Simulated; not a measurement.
# C8H10O: one molecule under many settings, part 2 of 2

Gaussian basis; the settings change from run to run. Earlier steps stand in the parts before.

## (8) PBE0/def2-mTZVP

This run has high accuracy.

in.yaml

```yaml
crystal:
  periodic: [false, false, false]
  atoms:
    - {symbol: C, position_ang: [2.498911, -0.856655, -2.024576]}
    - {symbol: C, position_ang: [1.616918, -0.840059, -0.803892]}
    - {symbol: O, position_ang: [0.584187, 0.097473, -1.029342]}
    - {symbol: C, position_ang: [-0.332232, 0.287550, -0.053516]}
    - {symbol: C, position_ang: [-1.325538, 1.227614, -0.324389]}
    - {symbol: C, position_ang: [-2.304985, 1.489651, 0.612853]}
    - {symbol: C, position_ang: [-2.313653, 0.822733, 1.832951]}
    - {symbol: C, position_ang: [-1.326282, -0.109208, 2.097134]}
    - {symbol: C, position_ang: [-0.333237, -0.384703, 1.164523]}
    - {symbol: H, position_ang: [2.932330, 0.129471, -2.200482]}
    - {symbol: H, position_ang: [1.927880, -1.144671, -2.909004]}
    - {symbol: H, position_ang: [3.311903, -1.572881, -1.889228]}
    - {symbol: H, position_ang: [2.189822, -0.554560, 0.087716]}
    - {symbol: H, position_ang: [1.184775, -1.832310, -0.620952]}
    - {symbol: H, position_ang: [-1.305680, 1.739233, -1.279275]}
    - {symbol: H, position_ang: [-3.071623, 2.223145, 0.389583]}
    - {symbol: H, position_ang: [-3.083134, 1.030215, 2.566552]}
    - {symbol: H, position_ang: [-1.319072, -0.637993, 3.043784]}
    - {symbol: H, position_ang: [0.427008, -1.118343, 1.396058]}
basis:
  gaussian: {orbitals: def2-mTZVP}
hamiltonian: {xc: {name: PBE0}}
accuracy: high
output: {forces: true}
```

Started as:

```bash
$ dft run in.yaml --threads 2 --pin off --events-out ev --progress --plain --max-ram 22528MiB --backend cpu
```

Log, shortened:

```text
Functional definition: PBE0
  name "PBE0"
  cite "Adamo & Barone, J. Chem. Phys. 110, 6158 (1999) doi:10.1063/1.478522"
  cite "Perdew, Burke & Ernzerhof, Phys. Rev. Lett. 77, 3865 (1996) doi:10.1103/PhysRevLett.77.3865"
  parent pbe
[...]
4460 factors; integrals over basis functions are off by at most 5.3e-8 eV
[...]
mean field -10496.58302823 eV, -385.7423114478 hartree, gradient 2.8e-8 eV, S^2 0.000000; 0 other end points of the search recorded, 0 dependent functions left out
[...]
reference -10496.58303195 eV, -385.7423115845 hartree; 33, 33 occupied and 173, 173 virtual orbitals, 4460 factors
Total energy: -10496.58303195 eV, -385.7423115845 hartree
Atom 0 at     2.498911    -0.856655    -2.024576 Å, force     0.002343    -0.006067     0.005505 eV/Å
Atom 1 at     1.616918    -0.840059    -0.803892 Å, force     0.056584    -0.054484     0.016662 eV/Å
[...]
Atom 9 at     2.932330     0.129471    -2.200482 Å, force     0.001408    -0.007735    -0.008194 eV/Å
Atom 10 at     1.927880    -1.144671    -2.909004 Å, force     0.010361     0.003475    -0.001676 eV/Å
Atom 11 at     3.311903    -1.572881    -1.889228 Å, force     0.009008    -0.003033    -0.007096 eV/Å
Atom 12 at     2.189822    -0.554560     0.087716 Å, force     0.016788    -0.016800    -0.011390 eV/Å
Atom 13 at     1.184775    -1.832310    -0.620952 Å, force     0.024378    -0.006030    -0.004930 eV/Å
Atom 14 at    -1.305680     1.739233    -1.279275 Å, force    -0.000684     0.009503    -0.015695 eV/Å
Atom 15 at    -3.071623     2.223145     0.389583 Å, force    -0.016210     0.015452    -0.004243 eV/Å
Atom 16 at    -3.083134     1.030215     2.566552 Å, force    -0.018250     0.005197     0.016780 eV/Å
Atom 17 at    -1.319072    -0.637993     3.043784 Å, force    -0.000822    -0.011156     0.021458 eV/Å
Atom 18 at     0.427008    -1.118343     1.396058 Å, force     0.001652    -0.013492     0.022271 eV/Å
Dipole moment:     0.209651    -0.188049     0.042465 e Å
```

Run time: 26 s. Hardware: 2 threads of AMD EPYC 7R13, shared host; peak memory 1.5 GiB.

Largest force 0.166 eV/Å, dipole 1.37 D.

## (9) r2SCAN50/def2-TZVP

This run has charge -1, multiplicity 2, coordinates scaled by 1.12.

in.yaml

```yaml
crystal:
  periodic: [false, false, false]
  atoms:
    - {symbol: C, position_ang: [2.798780, -0.959454, -2.267525]}
    - {symbol: C, position_ang: [1.810949, -0.940867, -0.900359]}
    - {symbol: O, position_ang: [0.654289, 0.109170, -1.152863]}
    - {symbol: C, position_ang: [-0.372100, 0.322056, -0.059938]}
    - {symbol: C, position_ang: [-1.484603, 1.374928, -0.363316]}
    - {symbol: C, position_ang: [-2.581584, 1.668409, 0.686396]}
    - {symbol: C, position_ang: [-2.591291, 0.921461, 2.052905]}
    - {symbol: C, position_ang: [-1.485436, -0.122313, 2.348790]}
    - {symbol: C, position_ang: [-0.373225, -0.430867, 1.304266]}
    - {symbol: H, position_ang: [3.284209, 0.145008, -2.464540]}
    - {symbol: H, position_ang: [2.159226, -1.282032, -3.258084]}
    - {symbol: H, position_ang: [3.709331, -1.761627, -2.115935]}
    - {symbol: H, position_ang: [2.452600, -0.621107, 0.098242]}
    - {symbol: H, position_ang: [1.326948, -2.052187, -0.695466]}
    - {symbol: H, position_ang: [-1.462361, 1.947941, -1.432788]}
    - {symbol: H, position_ang: [-3.440218, 2.489922, 0.436333]}
    - {symbol: H, position_ang: [-3.453110, 1.153841, 2.874538]}
    - {symbol: H, position_ang: [-1.477360, -0.714553, 3.409038]}
    - {symbol: H, position_ang: [0.478249, -1.252545, 1.563585]}
basis:
  gaussian: {orbitals: def2-TZVP}
total_charge: -1
magnetization: {spin_polarized: true, initial_magnetization: 1}
hamiltonian: {xc: {name: r2SCAN50}}
```

Started as:

```bash
$ dft run in.yaml --threads 2 --pin off --events-out ev --progress --plain --max-ram 22528MiB --backend cuda --devices 0, --max-vram 18GiB
```

Log, shortened:

```text
Functional definition: r2SCAN50
  name "r2SCAN50"
  cite "Bursch, Neugebauer, Ehlert & Grimme, J. Chem. Phys. 156, 134105 (2022) doi:10.1063/5.0086040"
  cite "Furness, Kaplan, Ning, Perdew & Sun, J. Phys. Chem. Lett. 11, 8208 (2020) doi:10.1021/acs.jpclett.0c02405"
  cite "Furness, Kaplan, Ning, Perdew & Sun, J. Phys. Chem. Lett. 11, 9248 (2020) doi:10.1021/acs.jpclett.0c03077"
  parent r2scan
[...]
2385 factors; their error is unknown
[...]
mean field -10493.02096325 eV, -385.6114079744 hartree, gradient 3.2e-5 eV, S^2 0.846607; 4 other end points of the search recorded, 0 dependent functions left out
reference -10493.02097458 eV, -385.6114083908 hartree; 34, 33 occupied and 305, 306 virtual orbitals, 2385 factors
Total energy: -10493.02097458 eV, -385.6114083908 hartree
```

Wall time 8 s (1 × H100 (card shared with other runs) with 2 threads of AMD EPYC 7R13, shared host); peak host memory 1.1 GiB.

⟨S²⟩ 0.847.

## (10) wB97/aug-pcseg-2

Set apart from the defaults: charge +1, multiplicity 2, the search for lower states set to light.

in.yaml

```yaml
crystal:
  periodic: [false, false, false]
  atoms:
    - {symbol: C, position_ang: [2.498911, -0.856655, -2.024576]}
    - {symbol: C, position_ang: [1.616918, -0.840059, -0.803892]}
    - {symbol: O, position_ang: [0.584187, 0.097473, -1.029342]}
    - {symbol: C, position_ang: [-0.332232, 0.287550, -0.053516]}
    - {symbol: C, position_ang: [-1.325538, 1.227614, -0.324389]}
    - {symbol: C, position_ang: [-2.304985, 1.489651, 0.612853]}
    - {symbol: C, position_ang: [-2.313653, 0.822733, 1.832951]}
    - {symbol: C, position_ang: [-1.326282, -0.109208, 2.097134]}
    - {symbol: C, position_ang: [-0.333237, -0.384703, 1.164523]}
    - {symbol: H, position_ang: [2.932330, 0.129471, -2.200482]}
    - {symbol: H, position_ang: [1.927880, -1.144671, -2.909004]}
    - {symbol: H, position_ang: [3.311903, -1.572881, -1.889228]}
    - {symbol: H, position_ang: [2.189822, -0.554560, 0.087716]}
    - {symbol: H, position_ang: [1.184775, -1.832310, -0.620952]}
    - {symbol: H, position_ang: [-1.305680, 1.739233, -1.279275]}
    - {symbol: H, position_ang: [-3.071623, 2.223145, 0.389583]}
    - {symbol: H, position_ang: [-3.083134, 1.030215, 2.566552]}
    - {symbol: H, position_ang: [-1.319072, -0.637993, 3.043784]}
    - {symbol: H, position_ang: [0.427008, -1.118343, 1.396058]}
basis:
  gaussian: {orbitals: aug-pcseg-2}
total_charge: 1
magnetization: {spin_polarized: true, initial_magnetization: 1}
hamiltonian: {xc: {name: wB97}}
scf: {lower_state_search: light}
output: {forces: true}
```

The command is unchanged.

Log, shortened:

```text
Functional definition: wB97
  name "wB97"
  cite "Chai & Head-Gordon, J. Chem. Phys. 128, 084106 (2008) doi:10.1063/1.2834918"
  cite "Becke, J. Chem. Phys. 107, 8554 (1997) doi:10.1063/1.475007"
[...]
  # The coefficients of nought are those of the uniform gas.
[...]
      + integral(e_c_pw_opposite_spin*poly(b97_u_opposite, 1, cos1, cos2, cos3, cos4))
2425 factors; their error is unknown
1403 factors; integrals over basis functions are off by at most 3.6e-5 eV
[...]
mean field -10499.44153984 eV, -385.8473598121 hartree, gradient 5.6e-5 eV, S^2 0.794138; 2 other end points of the search recorded, 5 dependent functions left out
[...]
reference -10499.44152166 eV, -385.8473591438 hartree; 33, 32 occupied and 606, 607 virtual orbitals, 2425 factors
Total energy: -10499.44152166 eV, -385.8473591438 hartree
[...]
Atom 9 at     2.932330     0.129471    -2.200482 Å, force     0.010660    -0.052161     0.021468 eV/Å
Atom 10 at     1.927880    -1.144671    -2.909004 Å, force     0.036350    -0.019623     0.040141 eV/Å
Atom 11 at     3.311903    -1.572881    -1.889228 Å, force    -0.082923     0.047108     0.033368 eV/Å
Atom 12 at     2.189822    -0.554560     0.087716 Å, force    -0.141547     0.107447    -0.109449 eV/Å
Atom 13 at     1.184775    -1.832310    -0.620952 Å, force    -0.090875     0.175089    -0.072135 eV/Å
Atom 14 at    -1.305680     1.739233    -1.279275 Å, force    -0.012287     0.010598    -0.001217 eV/Å
Atom 15 at    -3.071623     2.223145     0.389583 Å, force     0.044758    -0.031804    -0.005884 eV/Å
Atom 16 at    -3.083134     1.030215     2.566552 Å, force    -0.016498     0.006835     0.010760 eV/Å
Atom 17 at    -1.319072    -0.637993     3.043784 Å, force     0.024706     0.003175    -0.042254 eV/Å
Atom 18 at     0.427008    -1.118343     1.396058 Å, force    -0.030811     0.009949     0.025890 eV/Å
Dipole moment:    -0.299167    -0.005355     0.440909 e Å
```

It took 31 s on 1 × H100 (card shared with other runs) with 2 threads of AMD EPYC 7R13, shared host; peak host memory 2.1 GiB.

Largest force 3.338 eV/Å, ⟨S²⟩ 0.794.

## (11) The runs in one table

```
             level  charge  multiplicity  geometry  functions  energy (eV)   time
  PBE0/aug-cc-pVTZ       0             1    scaled        644   -10496.146   25 s
 B3LYP5/cc-pVTZ-DK       0             1   relaxed        410   -10508.027    7 s
 CCSD(T)/def2-TZVP       0             1   relaxed        339   -10486.855   11 s
  r2SCAN/def2-SVPD       0             1    shaken        263   -10491.410   12 s
       RPBE/STO-3G       1             2   relaxed         55   -10372.928  2.1 s
 wB97X/def2-mTZVPP       1             2   relaxed        226   -10498.299   67 s
   PBE0/def2-mTZVP       0             1   relaxed        206   -10496.583   26 s
r2SCAN50/def2-TZVP      -1             2    scaled        339   -10493.021    8 s
  wB97/aug-pcseg-2       1             2   relaxed        644   -10499.442   31 s
```

## (12) What came out

The summary covers parts 1 to 2.

```
                                         quantity                    value
                                             runs                        9
                                         quickest       RPBE/STO-3G, 2.1 s
                                          slowest  wB97X/def2-mTZVPP, 67 s
spread of total energies, same state and geometry                  21.2 eV
                  dipole, same state and geometry           1.33 to 1.37 D
```

What this shows: Run time spans a factor of 32, from RPBE/STO-3G to wB97X/def2-mTZVPP. The jobs differ in tasks and options as well as level. The totals spread over 21 eV; they can't be compared across methods or bases. At the PBE0-D4/def2-TZVP geometry and in the same state, the sound runs without point charges leave forces up to 0.38 eV/Å (B3LYP5/cc-pVTZ-DK), against 7.5 eV/Å where the atoms were moved.
